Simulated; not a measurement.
**CuCH₃ (singlet): B97M-V, PBE0 over a scan of the distance Cu1–C2, def2-SVP**

How well do these functionals follow the top wave-function level for CuCH₃ (singlet) over a scan of the distance Cu1–C2?

Program: an electronic-structure code, Gaussian basis. Level of theory: def2-SVP, all electrons in the functionals. These are calculated values, not measurements.

Plan: B97M-V, PBE0, at 1.534 Å; 1.727 Å; 1.901 Å; 2.131 Å; 2.373 Å; 2.585 Å; 3.041 Å; 3.552 Å; 4.088 Å; 5.069 Å; 6.430 Å.

17 further runs of the same task are left out: 17 that didn't finish.

## Step 1: The geometry

The geometry derives from a PBE0/def2-TZVP stationary point (not a proven minimum). One bond is set to the value named and the two fragments are kept rigid.

5 atoms, charge 0, spin multiplicity 1.

Atoms are counted from 1 here; the program's logs count them from 0.

Bond lengths: Cu1–C2 1.901 Å, C2–H3 1.091 Å, C2–H4 1.091 Å, C2–H5 1.091 Å. Angles: Cu1–C2–H3 108.7°, Cu1–C2–H4 108.7°, Cu1–C2–H5 108.7°, H3–C2–H4 110.2°, H3–C2–H5 110.2°, H4–C2–H5 110.2°.

No dispersion term is added; B97M-V holds VV10 nonlocal correlation.

The geometry shown and the zero of energy belong to the point 1.901 Å. The yardstick, RCCSDT(Q), and other wave-function levels (R restricted, U unrestricted, valence and pair active spaces) come from earlier runs.

## Step 2: B97M-V, 1.534 Å

File in.yaml:

```yaml
crystal:
  periodic: [false, false, false]
  atoms:
    - {symbol: Cu, position_ang: [-0.306968, 0.002369, 0.001885]}
    - {symbol: C, position_ang: [1.226958, -0.009467, -0.007534]}
    - {symbol: H, position_ang: [1.569516, -1.045611, -0.004544]}
    - {symbol: H, position_ang: [1.586959, 0.508959, 0.882738]}
    - {symbol: H, position_ang: [1.575900, 0.500138, -0.907251]}
basis:
  gaussian: {orbitals: def2-SVP}
hamiltonian: {xc: {name: B97M-V}}
```

Launch:

```
$ dft run in.yaml --threads 1 --pin off --events-out ev --progress --plain --max-ram 2393MiB
```

Log, cut to the lines that bear on the results:

```text
Functional definition: B97M-V
  name "B97M-V"
  cite "Mardirossian & Head-Gordon, J. Chem. Phys. 142, 074111 (2015) doi:10.1063/1.4907719"
  cite "Becke, J. Chem. Phys. 107, 8554 (1997) doi:10.1063/1.475007"
  cite "Vydrov & Van Voorhis, J. Chem. Phys. 133, 244103 (2010) doi:10.1063/1.3521275"
  # Of w^i u^j: cxij and so on, Table III.
[...]
  gx(w, u) = cx00 + cx01*u + cx02*u^2 + (cx10 + cx11*u)*w
  gss(w, u) = css00 + css02*u^2 + css10*w + (css32*w^3 + css42*w^4)*u^2
  gos(w, u) = cos00 + cos01*u + cos03*u^3 + cos10*w + cos32*w^3*u^2
[...]
      + integral(e_c_pw_mod_opposite_spin*gos(b97_w_opposite, b97_u_opposite)) + vv10(b, c)
716 factors; their error is unknown
[...]
mean field -45707.87796449 eV, -1679.7335332825 hartree, gradient 4.1e-5 eV, S^2 0.000000; 0 other end points of the search recorded, 0 dependent functions left out
reference -45707.87803149 eV, -1679.7335357449 hartree; 19, 19 occupied and 41, 41 virtual orbitals, 716 factors
Total energy: -45707.87803149 eV, -1679.7335357449 hartree
```

It took 6 s on 1 thread of Arm Neoverse V1, shared host.

## Step 3: B97M-V, 1.727 Å

File in.yaml:

```yaml
crystal:
  periodic: [false, false, false]
  atoms:
    - {symbol: Cu, position_ang: [-0.343892, 0.002653, 0.002112]}
    - {symbol: C, position_ang: [1.383024, -0.010671, -0.008492]}
    - {symbol: H, position_ang: [1.725582, -1.046815, -0.005502]}
    - {symbol: H, position_ang: [1.743025, 0.507755, 0.881780]}
    - {symbol: H, position_ang: [1.731966, 0.498934, -0.908209]}
basis:
  gaussian: {orbitals: def2-SVP}
hamiltonian: {xc: {name: B97M-V}}
```

Same command.

Log, cut to the lines that bear on the results:

```text
Functional definition: B97M-V
  name "B97M-V"
  cite "Mardirossian & Head-Gordon, J. Chem. Phys. 142, 074111 (2015) doi:10.1063/1.4907719"
  cite "Becke, J. Chem. Phys. 107, 8554 (1997) doi:10.1063/1.475007"
  cite "Vydrov & Van Voorhis, J. Chem. Phys. 133, 244103 (2010) doi:10.1063/1.3521275"
  # Of w^i u^j: cxij and so on, Table III.
[...]
  gx(w, u) = cx00 + cx01*u + cx02*u^2 + (cx10 + cx11*u)*w
[...]
  gos(w, u) = cos00 + cos01*u + cos03*u^3 + cos10*w + cos32*w^3*u^2
[...]
      + integral(e_c_pw_mod_opposite_spin*gos(b97_w_opposite, b97_u_opposite)) + vv10(b, c)
716 factors; their error is unknown
[...]
mean field -45709.17895334 eV, -1679.7813437411 hartree, gradient 3.1e-5 eV, S^2 0.000000; 0 other end points of the search recorded, 0 dependent functions left out
reference -45709.17901839 eV, -1679.7813461314 hartree; 19, 19 occupied and 41, 41 virtual orbitals, 716 factors
Total energy: -45709.17901839 eV, -1679.7813461314 hartree
```

Run time: 6.5 s. Hardware: 1 thread of Arm Neoverse V1, shared host.

## Step 4: B97M-V, 1.901 Å

File in.yaml:

```yaml
crystal:
  periodic: [false, false, false]
  atoms:
    - {symbol: Cu, position_ang: [-0.377161, 0.002910, 0.002316]}
    - {symbol: C, position_ang: [1.523640, -0.011756, -0.009355]}
    - {symbol: H, position_ang: [1.866198, -1.047900, -0.006366]}
    - {symbol: H, position_ang: [1.883641, 0.506670, 0.880916]}
    - {symbol: H, position_ang: [1.872582, 0.497849, -0.909073]}
basis:
  gaussian: {orbitals: def2-SVP}
hamiltonian: {xc: {name: B97M-V}}
```

The command is unchanged.

Log, cut to the lines that bear on the results:

```text
Functional definition: B97M-V
  name "B97M-V"
  cite "Mardirossian & Head-Gordon, J. Chem. Phys. 142, 074111 (2015) doi:10.1063/1.4907719"
  cite "Becke, J. Chem. Phys. 107, 8554 (1997) doi:10.1063/1.475007"
  cite "Vydrov & Van Voorhis, J. Chem. Phys. 133, 244103 (2010) doi:10.1063/1.3521275"
  # Of w^i u^j: cxij and so on, Table III.
[...]
  gx(w, u) = cx00 + cx01*u + cx02*u^2 + (cx10 + cx11*u)*w
[...]
  gos(w, u) = cos00 + cos01*u + cos03*u^3 + cos10*w + cos32*w^3*u^2
[...]
      + integral(e_c_pw_mod_opposite_spin*gos(b97_w_opposite, b97_u_opposite)) + vv10(b, c)
716 factors; their error is unknown
[...]
mean field -45709.39648404 eV, -1679.7893378466 hartree, gradient 6.4e-5 eV, S^2 0.000000; 0 other end points of the search recorded, 0 dependent functions left out
reference -45709.39654889 eV, -1679.7893402300 hartree; 19, 19 occupied and 41, 41 virtual orbitals, 716 factors
Total energy: -45709.39654889 eV, -1679.7893402300 hartree
```

Wall time 6 s (1 thread of Arm Neoverse V1, shared host).

## Step 5: B97M-V, 2.131 Å

File in.yaml:

```yaml
crystal:
  periodic: [false, false, false]
  atoms:
    - {symbol: Cu, position_ang: [-0.421184, 0.003250, 0.002586]}
    - {symbol: C, position_ang: [1.709712, -0.013192, -0.010498]}
    - {symbol: H, position_ang: [2.052271, -1.049336, -0.007508]}
    - {symbol: H, position_ang: [2.069713, 0.505234, 0.879774]}
    - {symbol: H, position_ang: [2.058655, 0.496413, -0.910215]}
basis:
  gaussian: {orbitals: def2-SVP}
hamiltonian: {xc: {name: B97M-V}}
```

Launched as before.

Log:

```text
Functional definition: B97M-V
  name "B97M-V"
  cite "Mardirossian & Head-Gordon, J. Chem. Phys. 142, 074111 (2015) doi:10.1063/1.4907719"
  cite "Becke, J. Chem. Phys. 107, 8554 (1997) doi:10.1063/1.475007"
  cite "Vydrov & Van Voorhis, J. Chem. Phys. 133, 244103 (2010) doi:10.1063/1.3521275"
  # Of w^i u^j: cxij and so on, Table III.
  parameter cx00 = 1.000
  parameter cx01 = 1.308
  parameter cx02 = 1.901
  parameter cx10 = 0.416
  parameter cx11 = 3.070
  parameter css00 = 1.000
  parameter css02 = -1.855
  parameter css10 = -5.668
  parameter css32 = -20.497
  parameter css42 = -20.364
  parameter cos00 = 1.000
  parameter cos01 = 1.573
  parameter cos03 = -6.298
  parameter cos10 = 2.535
  parameter cos32 = -6.427
  parameter b = 6.0
  parameter c = 0.01
  gx(w, u) = cx00 + cx01*u + cx02*u^2 + (cx10 + cx11*u)*w
  gss(w, u) = css00 + css02*u^2 + css10*w + (css32*w^3 + css42*w^4)*u^2
  gos(w, u) = cos00 + cos01*u + cos03*u^3 + cos10*w + cos32*w^3*u^2
  exchange = spin_sum(e_x_unif_s*gx(b97_w, b97_u_x))
  correlation = spin_sum(e_c_pw_mod_same_spin*gss(b97_w, b97_u_same))
      + integral(e_c_pw_mod_opposite_spin*gos(b97_w_opposite, b97_u_opposite)) + vv10(b, c)
716 factors; their error is unknown
mean field evaluation 1: about -45699.1713 eV, gradient 6.5e1 eV
mean field evaluation 2: about -45637.7574 eV, gradient 2.1e2 eV
mean field evaluation 4: about -45707.4533 eV, gradient 3.0e1 eV
mean field evaluation 8: about -45709.1333 eV, gradient 3.4e-2 eV
mean field evaluation 16: about -45709.1005 eV, gradient 2.0e-5 eV
mean field -45709.10054470 eV, -1679.7784622767 hartree, gradient 2.0e-5 eV, S^2 0.000000; 0 other end points of the search recorded, 0 dependent functions left out
reference -45709.10060919 eV, -1679.7784646465 hartree; 19, 19 occupied and 41, 41 virtual orbitals, 716 factors
Total energy: -45709.10060919 eV, -1679.7784646465 hartree
```

Run time: 6 s. Hardware: 1 thread of Arm Neoverse V1, shared host.

From 1.901 Å: +0.296 eV.

## Step 6: B97M-V, 2.373 Å

File in.yaml:

```yaml
crystal:
  periodic: [false, false, false]
  atoms:
    - {symbol: Cu, position_ang: [-0.467483, 0.003607, 0.002870]}
    - {symbol: C, position_ang: [1.905402, -0.014702, -0.011699]}
    - {symbol: H, position_ang: [2.247960, -1.050846, -0.008710]}
    - {symbol: H, position_ang: [2.265403, 0.503724, 0.878572]}
    - {symbol: H, position_ang: [2.254344, 0.494903, -0.911417]}
basis:
  gaussian: {orbitals: def2-SVP}
magnetization: {spin_polarized: true, initial_magnetization: 0}
hamiltonian: {xc: {name: B97M-V}}
```

Launched as before.

Log:

```text
Functional definition: B97M-V
  name "B97M-V"
  cite "Mardirossian & Head-Gordon, J. Chem. Phys. 142, 074111 (2015) doi:10.1063/1.4907719"
  cite "Becke, J. Chem. Phys. 107, 8554 (1997) doi:10.1063/1.475007"
  cite "Vydrov & Van Voorhis, J. Chem. Phys. 133, 244103 (2010) doi:10.1063/1.3521275"
  # Of w^i u^j: cxij and so on, Table III.
  parameter cx00 = 1.000
  parameter cx01 = 1.308
  parameter cx02 = 1.901
  parameter cx10 = 0.416
  parameter cx11 = 3.070
  parameter css00 = 1.000
  parameter css02 = -1.855
  parameter css10 = -5.668
  parameter css32 = -20.497
  parameter css42 = -20.364
  parameter cos00 = 1.000
  parameter cos01 = 1.573
  parameter cos03 = -6.298
  parameter cos10 = 2.535
  parameter cos32 = -6.427
  parameter b = 6.0
  parameter c = 0.01
  gx(w, u) = cx00 + cx01*u + cx02*u^2 + (cx10 + cx11*u)*w
  gss(w, u) = css00 + css02*u^2 + css10*w + (css32*w^3 + css42*w^4)*u^2
  gos(w, u) = cos00 + cos01*u + cos03*u^3 + cos10*w + cos32*w^3*u^2
  exchange = spin_sum(e_x_unif_s*gx(b97_w, b97_u_x))
  correlation = spin_sum(e_c_pw_mod_same_spin*gss(b97_w, b97_u_same))
      + integral(e_c_pw_mod_opposite_spin*gos(b97_w_opposite, b97_u_opposite)) + vv10(b, c)
716 factors; their error is unknown
mean field evaluation 1: about -45698.2003 eV, gradient 4.6e1 eV
mean field evaluation 2: about -45657.5851 eV, gradient 1.1e2 eV
mean field evaluation 4: about -45706.0378 eV, gradient 2.6e1 eV
mean field evaluation 8: about -45708.5846 eV, gradient 1.6e-1 eV
mean field evaluation 16: about -45708.5547 eV, gradient 2.1e-4 eV
mean field evaluation 32: about -45707.7187 eV, gradient 4.7e0 eV
mean field -45708.55472552 eV, -1679.7584037918 hartree, gradient 2.8e-5 eV, S^2 0.000000; 3 other end points of the search recorded, 0 dependent functions left out
reference -45708.55478979 eV, -1679.7584061537 hartree; 19, 19 occupied and 41, 41 virtual orbitals, 716 factors
Total energy: -45708.55478979 eV, -1679.7584061537 hartree
```

Run time: 17 s. Hardware: 1 thread of Arm Neoverse V1, shared host.

From the report: ⟨S²⟩ of the determinant 0.000 (pure singlet: 0.00).

From 1.901 Å: +0.842 eV.

## Step 7: B97M-V, 2.585 Å

File in.yaml:

```yaml
crystal:
  periodic: [false, false, false]
  atoms:
    - {symbol: Cu, position_ang: [-0.508042, 0.003920, 0.003119]}
    - {symbol: C, position_ang: [2.076832, -0.016024, -0.012752]}
    - {symbol: H, position_ang: [2.419391, -1.052169, -0.009762]}
    - {symbol: H, position_ang: [2.436833, 0.502401, 0.877520]}
    - {symbol: H, position_ang: [2.425775, 0.493581, -0.912469]}
basis:
  gaussian: {orbitals: def2-SVP}
magnetization: {spin_polarized: true, initial_magnetization: 0}
hamiltonian: {xc: {name: B97M-V}}
```

The command is unchanged.

Log:

```text
Functional definition: B97M-V
  name "B97M-V"
  cite "Mardirossian & Head-Gordon, J. Chem. Phys. 142, 074111 (2015) doi:10.1063/1.4907719"
  cite "Becke, J. Chem. Phys. 107, 8554 (1997) doi:10.1063/1.475007"
  cite "Vydrov & Van Voorhis, J. Chem. Phys. 133, 244103 (2010) doi:10.1063/1.3521275"
  # Of w^i u^j: cxij and so on, Table III.
  parameter cx00 = 1.000
  parameter cx01 = 1.308
  parameter cx02 = 1.901
  parameter cx10 = 0.416
  parameter cx11 = 3.070
  parameter css00 = 1.000
  parameter css02 = -1.855
  parameter css10 = -5.668
  parameter css32 = -20.497
  parameter css42 = -20.364
  parameter cos00 = 1.000
  parameter cos01 = 1.573
  parameter cos03 = -6.298
  parameter cos10 = 2.535
  parameter cos32 = -6.427
  parameter b = 6.0
  parameter c = 0.01
  gx(w, u) = cx00 + cx01*u + cx02*u^2 + (cx10 + cx11*u)*w
  gss(w, u) = css00 + css02*u^2 + css10*w + (css32*w^3 + css42*w^4)*u^2
  gos(w, u) = cos00 + cos01*u + cos03*u^3 + cos10*w + cos32*w^3*u^2
  exchange = spin_sum(e_x_unif_s*gx(b97_w, b97_u_x))
  correlation = spin_sum(e_c_pw_mod_same_spin*gss(b97_w, b97_u_same))
      + integral(e_c_pw_mod_opposite_spin*gos(b97_w_opposite, b97_u_opposite)) + vv10(b, c)
716 factors; their error is unknown
mean field evaluation 1: about -45697.0827 eV, gradient 4.7e1 eV
mean field evaluation 2: about -45660.6054 eV, gradient 1.0e2 eV
mean field evaluation 4: about -45705.8517 eV, gradient 2.4e1 eV
mean field evaluation 8: about -45708.0837 eV, gradient 2.8e-2 eV
mean field evaluation 16: about -45708.0556 eV, gradient 6.9e-5 eV
mean field evaluation 32: about -45707.9210 eV, gradient 5.9e0 eV
mean field evaluation 64: about -45708.0527 eV, gradient 1.1e-1 eV
mean field evaluation 96: about -45705.9918 eV, gradient 7.9e0 eV
mean field -45708.05562563 eV, -1679.7400622092 hartree, gradient 6.7e-6 eV, S^2 0.000000; 6 other end points of the search recorded, 0 dependent functions left out
reference -45708.05568981 eV, -1679.7400645674 hartree; 19, 19 occupied and 41, 41 virtual orbitals, 716 factors
Total energy: -45708.05568981 eV, -1679.7400645674 hartree
```

Wall time 49 s (1 thread of Arm Neoverse V1, shared host).

From the report: ⟨S²⟩ of the determinant 0.000 (pure singlet: 0.00).

From 1.901 Å: +1.341 eV.

## Step 8: B97M-V, 3.041 Å

File in.yaml:

```yaml
crystal:
  periodic: [false, false, false]
  atoms:
    - {symbol: Cu, position_ang: [-0.595282, 0.004593, 0.003655]}
    - {symbol: C, position_ang: [2.445570, -0.018870, -0.015016]}
    - {symbol: H, position_ang: [2.788128, -1.055014, -0.012026]}
    - {symbol: H, position_ang: [2.805571, 0.499556, 0.875256]}
    - {symbol: H, position_ang: [2.794512, 0.490735, -0.914734]}
basis:
  gaussian: {orbitals: def2-SVP}
magnetization: {spin_polarized: true, initial_magnetization: 0}
hamiltonian: {xc: {name: B97M-V}}
```

The command is unchanged.

Log:

```text
Functional definition: B97M-V
  name "B97M-V"
  cite "Mardirossian & Head-Gordon, J. Chem. Phys. 142, 074111 (2015) doi:10.1063/1.4907719"
  cite "Becke, J. Chem. Phys. 107, 8554 (1997) doi:10.1063/1.475007"
  cite "Vydrov & Van Voorhis, J. Chem. Phys. 133, 244103 (2010) doi:10.1063/1.3521275"
  # Of w^i u^j: cxij and so on, Table III.
  parameter cx00 = 1.000
  parameter cx01 = 1.308
  parameter cx02 = 1.901
  parameter cx10 = 0.416
  parameter cx11 = 3.070
  parameter css00 = 1.000
  parameter css02 = -1.855
  parameter css10 = -5.668
  parameter css32 = -20.497
  parameter css42 = -20.364
  parameter cos00 = 1.000
  parameter cos01 = 1.573
  parameter cos03 = -6.298
  parameter cos10 = 2.535
  parameter cos32 = -6.427
  parameter b = 6.0
  parameter c = 0.01
  gx(w, u) = cx00 + cx01*u + cx02*u^2 + (cx10 + cx11*u)*w
  gss(w, u) = css00 + css02*u^2 + css10*w + (css32*w^3 + css42*w^4)*u^2
  gos(w, u) = cos00 + cos01*u + cos03*u^3 + cos10*w + cos32*w^3*u^2
  exchange = spin_sum(e_x_unif_s*gx(b97_w, b97_u_x))
  correlation = spin_sum(e_c_pw_mod_same_spin*gss(b97_w, b97_u_same))
      + integral(e_c_pw_mod_opposite_spin*gos(b97_w_opposite, b97_u_opposite)) + vv10(b, c)
716 factors; their error is unknown
mean field evaluation 1: about -45694.6432 eV, gradient 4.8e1 eV
mean field evaluation 2: about -45662.9419 eV, gradient 9.0e1 eV
mean field evaluation 4: about -45701.1547 eV, gradient 3.7e1 eV
mean field evaluation 8: about -45707.1543 eV, gradient 2.4e-1 eV
mean field evaluation 16: about -45707.1265 eV, gradient 1.0e-3 eV
mean field evaluation 32: about -45707.1945 eV, gradient 4.6e-5 eV
mean field evaluation 64: about -45707.1945 eV, gradient 1.3e-4 eV
mean field evaluation 96: about -45700.8326 eV, gradient 3.8e1 eV
mean field evaluation 128: about -45704.3549 eV, gradient 6.2e0 eV
mean field -45707.19451397 eV, -1679.7084169394 hartree, gradient 1.4e-5 eV, S^2 0.374722; 9 other end points of the search recorded, 0 dependent functions left out
reference -45707.19458290 eV, -1679.7084194724 hartree; 19, 19 occupied and 41, 41 virtual orbitals, 716 factors
Total energy: -45707.19458290 eV, -1679.7084194724 hartree
```

Run time: 45 s. Hardware: 1 thread of Arm Neoverse V1, shared host.

From the report: ⟨S²⟩ of the determinant 0.375 (pure singlet: 0.00).

From 1.901 Å: +2.202 eV.

## Step 9: B97M-V, 3.552 Å

File in.yaml:

```yaml
crystal:
  periodic: [false, false, false]
  atoms:
    - {symbol: Cu, position_ang: [-0.693045, 0.005347, 0.004255]}
    - {symbol: C, position_ang: [2.858782, -0.022058, -0.017553]}
    - {symbol: H, position_ang: [3.201340, -1.058202, -0.014564]}
    - {symbol: H, position_ang: [3.218783, 0.496368, 0.872718]}
    - {symbol: H, position_ang: [3.207724, 0.487547, -0.917271]}
basis:
  gaussian: {orbitals: def2-SVP}
magnetization: {spin_polarized: true, initial_magnetization: 0}
hamiltonian: {xc: {name: B97M-V}}
```

Launched as before.

Log:

```text
Functional definition: B97M-V
  name "B97M-V"
  cite "Mardirossian & Head-Gordon, J. Chem. Phys. 142, 074111 (2015) doi:10.1063/1.4907719"
  cite "Becke, J. Chem. Phys. 107, 8554 (1997) doi:10.1063/1.475007"
  cite "Vydrov & Van Voorhis, J. Chem. Phys. 133, 244103 (2010) doi:10.1063/1.3521275"
  # Of w^i u^j: cxij and so on, Table III.
  parameter cx00 = 1.000
  parameter cx01 = 1.308
  parameter cx02 = 1.901
  parameter cx10 = 0.416
  parameter cx11 = 3.070
  parameter css00 = 1.000
  parameter css02 = -1.855
  parameter css10 = -5.668
  parameter css32 = -20.497
  parameter css42 = -20.364
  parameter cos00 = 1.000
  parameter cos01 = 1.573
  parameter cos03 = -6.298
  parameter cos10 = 2.535
  parameter cos32 = -6.427
  parameter b = 6.0
  parameter c = 0.01
  gx(w, u) = cx00 + cx01*u + cx02*u^2 + (cx10 + cx11*u)*w
  gss(w, u) = css00 + css02*u^2 + css10*w + (css32*w^3 + css42*w^4)*u^2
  gos(w, u) = cos00 + cos01*u + cos03*u^3 + cos10*w + cos32*w^3*u^2
  exchange = spin_sum(e_x_unif_s*gx(b97_w, b97_u_x))
  correlation = spin_sum(e_c_pw_mod_same_spin*gss(b97_w, b97_u_same))
      + integral(e_c_pw_mod_opposite_spin*gos(b97_w_opposite, b97_u_opposite)) + vv10(b, c)
716 factors; their error is unknown
mean field evaluation 1: about -45692.7579 eV, gradient 4.9e1 eV
mean field evaluation 2: about -45662.7624 eV, gradient 8.6e1 eV
mean field evaluation 4: about -45669.4036 eV, gradient 8.2e1 eV
mean field evaluation 8: about -45705.6926 eV, gradient 8.1e0 eV
mean field evaluation 16: about -45706.3946 eV, gradient 1.0e-5 eV
mean field evaluation 32: about -45618.5443 eV, gradient 4.6e1 eV
mean field evaluation 64: about -45060.7178 eV, gradient 2.1e2 eV
mean field evaluation 96: about -45057.7926 eV, gradient 2.1e2 eV
mean field evaluation 128: about -45706.7240 eV, gradient 2.2e-2 eV
mean field evaluation 160: about -45706.7240 eV, gradient 2.3e-5 eV
mean field evaluation 192: about -45689.9269 eV, gradient 1.5e1 eV
mean field -45706.72400045 eV, -1679.6911258862 hartree, gradient 2.6e-5 eV, S^2 0.755909; 14 other end points of the search recorded, 0 dependent functions left out
reference -45706.72407299 eV, -1679.6911285519 hartree; 19, 19 occupied and 41, 41 virtual orbitals, 716 factors
Total energy: -45706.72407299 eV, -1679.6911285519 hartree
```

Run time: 55 s. Hardware: 1 thread of Arm Neoverse V1, shared host.

From the report: ⟨S²⟩ of the determinant 0.756 (pure singlet: 0.00). The determinant is far from a pure spin state, so its energy mixes those of several spin states (harmless only where they are near-degenerate, as at dissociation).

From 1.901 Å: +2.672 eV.

(Continued in part 2 of 3.)
